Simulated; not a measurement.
**Ge2HF (singlet): one geometry, many settings at a displaced geometry (v2)**

Aim: run Ge2HF (singlet) at one geometry under a spread of methods and options, and see what each costs and gives.

Method: the settings change from run to run; program: unnamed code, Gaussian basis.

12 further runs of the same task are left out: 5 that didn't finish, 7 set aside as unsound or not needed. Runs told in other sessions of the task aren't counted.

## Step 1: What is computed

The geometry is a PBE0/def2-TZVP stationary point (not a proven minimum) with its atoms shifted at random (size 0.100 Å). No spin-orbit coupling is included. The filled d shell of Ge may be among the frozen orbitals whatever the setting's name suggests.

4 atoms, charge 0, spin multiplicity 1.

Atoms are counted from 1 here; the program's logs count them from 0.

Bond lengths: F1–Ge2 1.780 Å, Ge2–Ge3 2.692 Å, Ge3–H4 1.547 Å. Angles: F1–Ge2–Ge3 93.0°, Ge2–Ge3–H4 87.8°.

Coordinates:

```xyz
4
charge 0, multiplicity 1
F     0.1113   -1.2632    1.5931
Ge   -0.0536    0.4447    1.1182
Ge    0.0230   -0.1336   -1.5101
H     0.1061    1.3870   -1.7822
```

## Step 2: MP2 on RHF/cc-pVDZ

in.yaml reads:

```yaml
crystal:
  periodic: [false, false, false]
  atoms:
    - {symbol: F, position_ang: [0.111276, -1.263220, 1.593132]}
    - {symbol: Ge, position_ang: [-0.053598, 0.444695, 1.118153]}
    - {symbol: Ge, position_ang: [0.023022, -0.133556, -1.510094]}
    - {symbol: H, position_ang: [0.106131, 1.387038, -1.782221]}
basis:
  gaussian: {orbitals: cc-pVDZ}
magnetization: {spin_polarized: false}
correlation: {method: mp2, electrons: valence}
output: {forces: true}
```

The run is started by

```
$ dft run in.yaml --threads 1 --pin off --events-out ev --progress --plain --max-ram 2393MiB
```

The log of the run:

```text
Functional definition: HF
  name "HF"
  cite "Fock, Z. Phys. 61, 126 (1930) doi:10.1007/BF01340294"
  parent pbe
  exchange = exact_x
  correlation = 0
831 factors; integrals over basis functions are off by at most 1.2e-3 eV
mean field evaluation 1: about -115664.6150 eV, gradient 2.8e1 eV
mean field evaluation 2: about -115664.6211 eV, gradient 2.8e1 eV
mean field evaluation 4: about -115666.3517 eV, gradient 1.7e0 eV
mean field evaluation 8: about -115666.3794 eV, gradient 6.5e-2 eV
mean field evaluation 16: about -115665.7347 eV, gradient 7.9e0 eV
mean field -115666.37980240 eV, -4250.6610562500 hartree, gradient 2.4e-6 eV, S^2 0.000000; 1 other end points of the search recorded, 0 dependent functions left out; unrestricted orbitals would lower it
19 core orbitals not correlated: weight in the atoms' cores, before any rotation towards them, 1.000 or more for the frozen orbitals, at most 0.000 for the correlated occupied ones
reference -115666.37980240 eV, -4250.6610562500 hartree; 18, 18 occupied and 36, 36 virtual orbitals, 831 factors
second order -9.95532558 eV of doubles, -0.00000000 eV of singles
the calculation of the forces begins
Total energy: -115676.33512798 eV, -4251.0269077172 hartree
Atom 0 at     0.111276    -1.263220     1.593132 Å, force     0.038246    -0.030134     0.118189 eV/Å
Atom 1 at    -0.053598     0.444695     1.118153 Å, force    -0.033605    -0.132726    -0.224139 eV/Å
Atom 2 at     0.023022    -0.133556    -1.510094 Å, force    -0.088737    -0.531766     0.348124 eV/Å
Atom 3 at     0.106131     1.387038    -1.782221 Å, force     0.084096     0.694625    -0.242173 eV/Å
Dipole moment:    -0.026107     0.364760    -0.072291 e Å
```

It took 4.6 s on 1 thread of Arm Neoverse V2, shared host.

## Step 3: BCCD on RHF/cc-pVDZ

in.yaml: that of step 2 with these lines changed.

```diff
@@ -10,3 +10,3 @@
 magnetization: {spin_polarized: false}
-correlation: {method: mp2, electrons: valence}
+correlation: {method: bccd, electrons: outside_noble_gas}
 output: {forces: true}
```

The command is unchanged.

The log of the run (excerpt; [...] marks lines left out):

```text
Functional definition: HF
  name "HF"
  cite "Fock, Z. Phys. 61, 126 (1930) doi:10.1007/BF01340294"
  parent pbe
[...]
831 factors; integrals over basis functions are off by at most 1.2e-3 eV
[...]
mean field -115666.37980240 eV, -4250.6610562500 hartree, gradient 2.4e-6 eV, S^2 0.000000; 2 other end points of the search recorded, 0 dependent functions left out; unrestricted orbitals would lower it
determinant -115666.37980240 eV, -4250.6610562500 hartree, with singles and doubles -115676.34852068 eV, -4251.0273998899 hartree
determinant -115664.60057545 eV, -4250.5956708655 hartree, with singles and doubles -115675.30249019 eV, -4250.9889589783 hartree
29 core orbitals not correlated: weight in the atoms' cores, before any rotation towards them, 0.970 or more for the frozen orbitals, at most 0.037 for the correlated occupied ones
reference -115666.37980240 eV, -4250.6610562500 hartree; 8, 8 occupied and 36, 36 virtual orbitals, 831 factors
second order -9.02372273 eV of doubles, -0.00000000 eV of singles
cycle   1  -9.93583439 eV  change    3.3e-2 eV  update   1.3e-2
[...]
cycle  17  -9.93798058 eV  change    7.0e-7 eV  update   8.1e-7
[...]
Total energy: -115676.31778298 eV, -4251.0262703001 hartree
Atom 0 at     0.111276    -1.263220     1.593132 Å, force     0.036432    -0.049598     0.124730 eV/Å
Atom 1 at    -0.053598     0.444695     1.118153 Å, force    -0.037783    -0.075448    -0.025576 eV/Å
Atom 2 at     0.023022    -0.133556    -1.510094 Å, force    -0.088841    -0.750173     0.186708 eV/Å
Atom 3 at     0.106131     1.387038    -1.782221 Å, force     0.090193     0.875219    -0.285862 eV/Å
Dipole moment:    -0.030073     0.382625    -0.095653 e Å
```

It took 9.5 s on 1 thread of Arm Neoverse V2, shared host.

From the report: correlation -9.9380 eV; largest double amplitude 0.10.

## Step 4: CCSD on UHF/cc-pVDZ

in.yaml: that of step 3 with these lines changed.

```diff
@@ -9,4 +9,5 @@
   gaussian: {orbitals: cc-pVDZ}
-magnetization: {spin_polarized: false}
-correlation: {method: bccd, electrons: outside_noble_gas}
+magnetization: {spin_polarized: true, initial_magnetization: 0}
+correlation: {method: ccsd, electrons: outside_noble_gas, diis_vectors: 12}
+scf: {lower_state_search: off}
 output: {forces: true}
```

Same command.

The log of the run (excerpt; [...] marks lines left out):

```text
Functional definition: HF
  name "HF"
  cite "Fock, Z. Phys. 61, 126 (1930) doi:10.1007/BF01340294"
  parent pbe
[...]
831 factors; integrals over basis functions are off by at most 1.2e-3 eV
[...]
mean field -115666.79589600 eV, -4250.6763474079 hartree, gradient 9.9e-7 eV, S^2 0.992239; 2 other end points of the search recorded, 0 dependent functions left out
29 core orbitals not correlated: weight in the atoms' cores, before any rotation towards them, 0.968 or more for the frozen orbitals, at most 0.034 for the correlated occupied ones
reference -115666.79589600 eV, -4250.6763474079 hartree; 8, 8 occupied and 36, 36 virtual orbitals, 831 factors
second order -8.63472519 eV of doubles, -0.00000000 eV of singles
cycle   1  -9.04425837 eV  change   -4.1e-1 eV  update   1.1e-1
[...]
cycle  32  -9.59839882 eV  change   -5.2e-8 eV  update   1.6e-7
[...]
Total energy: -115676.39429482 eV, -4251.0290820584 hartree
Atom 0 at     0.111276    -1.263220     1.593132 Å, force    -0.000598     0.014508     0.233455 eV/Å
Atom 1 at    -0.053598     0.444695     1.118153 Å, force     0.017177    -0.325525    -0.459936 eV/Å
Atom 2 at     0.023022    -0.133556    -1.510094 Å, force    -0.073445    -0.541554     0.563753 eV/Å
Atom 3 at     0.106131     1.387038    -1.782221 Å, force     0.056866     0.852570    -0.337272 eV/Å
Dipole moment:    -0.036875     0.381142    -0.060372 e Å
Checks for a lower state left out: starts, cluster_reference, orbital_swaps, neighbouring_geometries, increment
```

Wall time 20 s (1 thread of Arm Neoverse V2, shared host).

From the report: ⟨S²⟩ of the determinant 0.992 (pure singlet: 0.00); correlation -9.5984 eV; T1 0.051; largest double amplitude 0.05. The determinant of CCSD (⟨S²⟩ 0.99) is far from a pure spin state, so its energy mixes those of several spin states; that is harmless only where they are near-degenerate.

## Step 5: CISD/def2-mTZVP

in.yaml reads:

```yaml
crystal:
  periodic: [false, false, false]
  atoms:
    - {symbol: F, position_ang: [0.111276, -1.263220, 1.593132]}
    - {symbol: Ge, position_ang: [-0.053598, 0.444695, 1.118153]}
    - {symbol: Ge, position_ang: [0.023022, -0.133556, -1.510094]}
    - {symbol: H, position_ang: [0.106131, 1.387038, -1.782221]}
basis:
  gaussian: {orbitals: def2-mTZVP}
correlation: {active_space: {ras: {orbitals: [8, 0, 57], electrons: 16, max_holes: 2, max_particles: 2}, fixed_orbitals: true}}
output: {forces: true}
```

Same command.

The log of the run (excerpt; [...] marks lines left out):

```text
Functional definition: HF
  name "HF"
  cite "Fock, Z. Phys. 61, 126 (1930) doi:10.1007/BF01340294"
  parent pbe
[...]
859 factors; integrals over basis functions are off by at most 9.1e-4 eV
[...]
mean field -115669.03046756 eV, -4250.7584663980 hartree, gradient 3.6e-6 eV, S^2 0.000000; 1 other end points of the search recorded, 0 dependent functions left out
reference -115669.03046756 eV, -4250.7584663980 hartree; 37, 37 occupied and 57, 57 virtual orbitals, 859 factors
state -115677.86197336 eV, -4251.0830182499 hartree
[...]
Total energy: -115677.86197336 eV, -4251.0830182499 hartree
Atom 0 at     0.111276    -1.263220     1.593132 Å, force     0.070298    -0.380906     0.206832 eV/Å
Atom 1 at    -0.053598     0.444695     1.118153 Å, force    -0.068552     0.227670    -0.246594 eV/Å
Atom 2 at     0.023022    -0.133556    -1.510094 Å, force    -0.092270    -0.684913     0.326166 eV/Å
Atom 3 at     0.106131     1.387038    -1.782221 Å, force     0.090524     0.838150    -0.286404 eV/Å
Dipole moment:    -0.030388     0.411799    -0.127646 e Å
```

Run time: 27 s. Hardware: 1 thread of Arm Neoverse V2, shared host; peak memory 0.8 GiB.

From the report: 298,225 determinants.

## Step 6: CASSCF(10,7)/STO-3G

in.yaml reads:

```yaml
crystal:
  periodic: [false, false, false]
  atoms:
    - {symbol: F, position_ang: [0.111276, -1.263220, 1.593132]}
    - {symbol: Ge, position_ang: [-0.053598, 0.444695, 1.118153]}
    - {symbol: Ge, position_ang: [0.023022, -0.133556, -1.510094]}
    - {symbol: H, position_ang: [0.106131, 1.387038, -1.782221]}
basis:
  gaussian: {orbitals: STO-3G, fitting: {mean_field: def2-universal-jkfit}}
correlation: {active_space: {window: {electrons: 10, orbitals: 7}, states: [{multiplicity: 1, weights: [1, 1]}], root: 1}}
scf: {lower_state_search: light}
```

The command is unchanged.

The log of the run:

```text
Functional definition: HF
  name "HF"
  cite "Fock, Z. Phys. 61, 126 (1930) doi:10.1007/BF01340294"
  parent pbe
  exchange = exact_x
  correlation = 0
627 factors; integrals over basis functions are off by at most 1.6e-2 eV
mean field evaluation 1: about -114340.8056 eV, gradient 1.7e1 eV
mean field evaluation 2: about -114342.2673 eV, gradient 7.5e0 eV
mean field evaluation 4: about -114342.5283 eV, gradient 3.5e-1 eV
mean field -114342.53012396 eV, -4202.0104779050 hartree, gradient 2.5e-6 eV, S^2 0.000000; 0 other end points of the search recorded, 0 dependent functions left out
reference -114342.53012396 eV, -4202.0104779050 hartree; 37, 37 occupied and 5, 5 virtual orbitals, 627 factors
state -114343.23653236 eV, -4202.0364379349 hartree
state -114342.19500704 eV, -4201.9981625854 hartree
Total energy: -114342.19500704 eV, -4201.9981625854 hartree
```

Wall time 3.5 s (1 thread of Arm Neoverse V2, shared host).

From the report: 441 determinants; active occupations (of the averaged states) 2.00, 2.00, 1.99, 1.95, 1.44, 0.51, 0.12.

## Step 7: BCCD(T) on RHF/STO-3G

in.yaml reads:

```yaml
crystal:
  periodic: [false, false, false]
  atoms:
    - {symbol: F, position_ang: [0.111276, -1.263220, 1.593132]}
    - {symbol: Ge, position_ang: [-0.053598, 0.444695, 1.118153]}
    - {symbol: Ge, position_ang: [0.023022, -0.133556, -1.510094]}
    - {symbol: H, position_ang: [0.106131, 1.387038, -1.782221]}
basis:
  gaussian: {orbitals: STO-3G}
magnetization: {spin_polarized: false}
correlation: {method: bccd_t, electrons: outside_noble_gas}
```

Same command.

The log of the run (excerpt; [...] marks lines left out):

```text
Functional definition: HF
  name "HF"
  cite "Fock, Z. Phys. 61, 126 (1930) doi:10.1007/BF01340294"
  parent pbe
[...]
438 factors; integrals over basis functions are off by at most 4.8e-5 eV
[...]
mean field -114342.50016604 eV, -4202.0093769716 hartree, gradient 6.6e-7 eV, S^2 0.000000; 1 other end points of the search recorded, 0 dependent functions left out; unrestricted orbitals would lower it
determinant -114342.50016604 eV, -4202.0093769716 hartree, with singles and doubles -114345.36067200 eV, -4202.1144986266 hartree
determinant -114339.29688314 eV, -4201.8916584965 hartree, with singles and doubles -114343.85150192 eV, -4202.0590376494 hartree
29 core orbitals not correlated, not the lowest: weight in the atoms' cores, before any rotation towards them, 0.703 or more for the frozen orbitals, at most 0.489 for the correlated occupied ones
reference -114342.50016604 eV, -4202.0093769716 hartree; 8, 8 occupied and 5, 5 virtual orbitals, 438 factors
second order -2.06820964 eV of doubles, -0.00000000 eV of singles
cycle   1  -2.80509589 eV  change    5.5e-2 eV  update   2.4e-2
[...]
cycle  12  -2.79710420 eV  change   -5.9e-6 eV  update   8.9e-6
perturbative correction -0.25122975 eV, -0.0092325231 hartree
Total energy: -114345.54849999 eV, -4202.1214011780 hartree
```

Wall time 0.9 s (1 thread of Arm Neoverse V2, shared host).

From the report: correlation -3.0483 eV; largest double amplitude 0.13.

## Step 8: CCSD(T)/6-31G

in.yaml: that of step 7 with these lines changed.

```diff
@@ -8,4 +8,5 @@
 basis:
-  gaussian: {orbitals: STO-3G}
+  gaussian: {orbitals: 6-31G}
 magnetization: {spin_polarized: false}
-correlation: {method: bccd_t, electrons: outside_noble_gas}
+hamiltonian: {xc: {name: PBE0}}
+correlation: {method: ccsd_t, electrons: outside_noble_gas}
```

Same command.

The log of the run (excerpt; [...] marks lines left out):

```text
Functional definition: PBE0
  name "PBE0"
  cite "Adamo & Barone, J. Chem. Phys. 110, 6158 (1999) doi:10.1063/1.478522"
  cite "Perdew, Burke & Ernzerhof, Phys. Rev. Lett. 77, 3865 (1996) doi:10.1103/PhysRevLett.77.3865"
  parent pbe
[...]
615 factors; integrals over basis functions are off by at most 5.2e-4 eV
[...]
mean field -115731.90792762 eV, -4253.0691704354 hartree, gradient 4.6e-6 eV, S^2 0.000000; 3 other end points of the search recorded, 0 dependent functions left out; unrestricted orbitals would lower it
29 core orbitals not correlated: weight in the atoms' cores, before any rotation towards them, 0.884 or more for the frozen orbitals, at most 0.127 for the correlated occupied ones
reference -115648.28180694 eV, -4249.9959671843 hartree; 8, 8 occupied and 32, 32 virtual orbitals, 615 factors
second order -6.16630869 eV of doubles, -0.40611694 eV of singles
cycle   1  -6.19451099 eV  change    3.5e-1 eV  update   1.4e-1
[...]
cycle  18  -6.71835481 eV  change    1.4e-5 eV  update   1.0e-5
perturbative correction -0.17859792 eV, -0.0065633526 hartree
Total energy: -115655.17875968 eV, -4250.2494255223 hartree
```

Wall time 4.8 s (1 thread of Arm Neoverse V2, shared host).

From the report: correlation -6.8970 eV; T1 0.015; largest double amplitude 0.11. The orbitals are Kohn-Sham ones, so correlation energy and T1 don't compare with those on Hartree-Fock orbitals.

## Step 9: CCSD on RHF/def2-SVP

in.yaml: that of step 8 with these lines changed.

```diff
@@ -8,5 +8,6 @@
 basis:
-  gaussian: {orbitals: 6-31G}
+  gaussian: {orbitals: def2-SVP, fitting: {mean_field: def2-universal-jkfit}}
 magnetization: {spin_polarized: false}
-hamiltonian: {xc: {name: PBE0}}
-correlation: {method: ccsd_t, electrons: outside_noble_gas}
+correlation: {method: ccsd, electrons: valence}
+scf: {omitted_lower_state_checks: [cluster_reference]}
+output: {forces: true}
```

Same command.

The log of the run (excerpt; [...] marks lines left out):

```text
Functional definition: HF
  name "HF"
  cite "Fock, Z. Phys. 61, 126 (1930) doi:10.1007/BF01340294"
  parent pbe
[...]
627 factors; integrals over basis functions are off by at most 3.8e-1 eV
[...]
mean field -115651.39246351 eV, -4250.1102817047 hartree, gradient 1.6e-6 eV, S^2 0.000000; 1 other end points of the search recorded, 0 dependent functions left out; unrestricted orbitals would lower it
19 core orbitals not correlated: weight in the atoms' cores, before any rotation towards them, 1.000 or more for the frozen orbitals, at most 0.000 for the correlated occupied ones
reference -115651.39246351 eV, -4250.1102817047 hartree; 18, 18 occupied and 46, 46 virtual orbitals, 627 factors
second order -16.21870010 eV of doubles, -0.00000000 eV of singles
cycle   1  -15.84129771 eV  change    3.8e-1 eV  update   1.2e-1
[...]
cycle  22  -16.55048530 eV  change   -5.0e-7 eV  update   8.2e-7
[...]
Total energy: -115667.94294881 eV, -4250.7185008210 hartree
Atom 0 at     0.111276    -1.263220     1.593132 Å, force    -0.000975     0.353213     0.010133 eV/Å
Atom 1 at    -0.053598     0.444695     1.118153 Å, force     0.003412    -0.503465    -0.045326 eV/Å
Atom 2 at     0.023022    -0.133556    -1.510094 Å, force    -0.082658    -0.515255     0.278900 eV/Å
Atom 3 at     0.106131     1.387038    -1.782221 Å, force     0.080220     0.665507    -0.243706 eV/Å
Dipole moment:    -0.026710     0.384250    -0.102543 e Å
Checks for a lower state left out: cluster_reference
```

Run time: 20 s. Hardware: 1 thread of Arm Neoverse V2, shared host.

From the report: correlation -16.5505 eV; T1 0.015; largest double amplitude 0.10.

## Step 10: CCSD(T) on RHF/def2-SVPD

in.yaml reads:

```yaml
crystal:
  periodic: [false, false, false]
  atoms:
    - {symbol: F, position_ang: [0.111276, -1.263220, 1.593132]}
    - {symbol: Ge, position_ang: [-0.053598, 0.444695, 1.118153]}
    - {symbol: Ge, position_ang: [0.023022, -0.133556, -1.510094]}
    - {symbol: H, position_ang: [0.106131, 1.387038, -1.782221]}
basis:
  gaussian: {orbitals: def2-SVPD, point_charges: [{charge: -1.00, position_ang: [4.002, -0.571, -0.471]}]}
magnetization: {spin_polarized: false}
correlation: {method: ccsd_t, electrons: outside_noble_gas, diis_vectors: 4}
accuracy: high
```

The command is unchanged.

The log of the run (excerpt; [...] marks lines left out):

```text
Functional definition: HF
  name "HF"
  cite "Fock, Z. Phys. 61, 126 (1930) doi:10.1007/BF01340294"
  parent pbe
[...]
2022 factors; integrals over basis functions are off by at most 4.3e-9 eV
[...]
mean field -115652.31407750 eV, -4250.1441503942 hartree, gradient 6.5e-8 eV, S^2 0.000000; 2 other end points of the search recorded, 0 dependent functions left out; unrestricted orbitals would lower it
determinant -115652.31407750 eV, -4250.1441503942 hartree, with singles and doubles -115662.74697796 eV, -4250.5275524144 hartree
determinant -115649.92364002 eV, -4250.0563034369 hartree, with singles and doubles -115661.20527720 eV, -4250.4708959562 hartree
29 core orbitals not correlated: weight in the atoms' cores, before any rotation towards them, 0.970 or more for the frozen orbitals, at most 0.037 for the correlated occupied ones
reference -115652.31407750 eV, -4250.1441503942 hartree; 8, 8 occupied and 70, 70 virtual orbitals, 2022 factors
second order -9.51856719 eV of doubles, -0.00000000 eV of singles
cycle   1  -10.39134927 eV  change   -1.9e-1 eV  update   2.8e-2
[...]
cycle  47  -10.41557534 eV  change   3.8e-10 eV  update   1.9e-9
perturbative correction -0.31457010 eV, -0.0115602379 hartree
Total energy: -115663.04422295 eV, -4250.5384759661 hartree
```

Wall time 28 s (1 thread of Arm Neoverse V2, shared host); peak memory 0.51 GiB.

From the report: correlation -10.7301 eV; T1 0.020; largest double amplitude 0.06.

## Step 11: All runs side by side

```tsv
level	correlated	functions	energy (eV)	time
MP2 on RHF/cc-pVDZ	valence	73	-115676.3351	4.6 s
BCCD on RHF/cc-pVDZ	outside noble gas	73	-115676.3178	9.5 s
CCSD on UHF/cc-pVDZ	outside noble gas	73	-115676.3943	20 s
CISD/def2-mTZVP	outside noble gas	94	-115677.8620	27 s
CASSCF(10,7)/STO-3G (excited root 1 of an average)		42	-114342.1950	3.5 s
BCCD(T) on RHF/STO-3G	outside noble gas	42	-114345.5485	0.9 s
CCSD(T)/6-31G (on PBE0 orbitals)	outside noble gas	69	-115655.1788	4.8 s
CCSD on RHF/def2-SVP	valence	83	-115667.9429	20 s
CCSD(T) on RHF/def2-SVPD (beside a point charge)	outside noble gas	107	-115663.0442	28 s
```

## Step 12: Results

```
quantity                                                   value
    runs                                                       9
quickest                            BCCD(T) on RHF/STO-3G, 0.9 s
 slowest  CCSD(T) on RHF/def2-SVPD (beside a point charge), 28 s
```

In words: Total energies in different bases, with other cores or another treatment of relativity can't be set against each other. «valence» and «outside noble gas» are the program's key words; the logs give how many orbitals each freezes, and for Ga to Kr the 3d shell needn't follow the word's plain sense. CCSD(T) on RHF/def2-SVPD (beside a point charge) took 31 times as long as BCCD(T) on RHF/STO-3G; the jobs differ in more than the method.
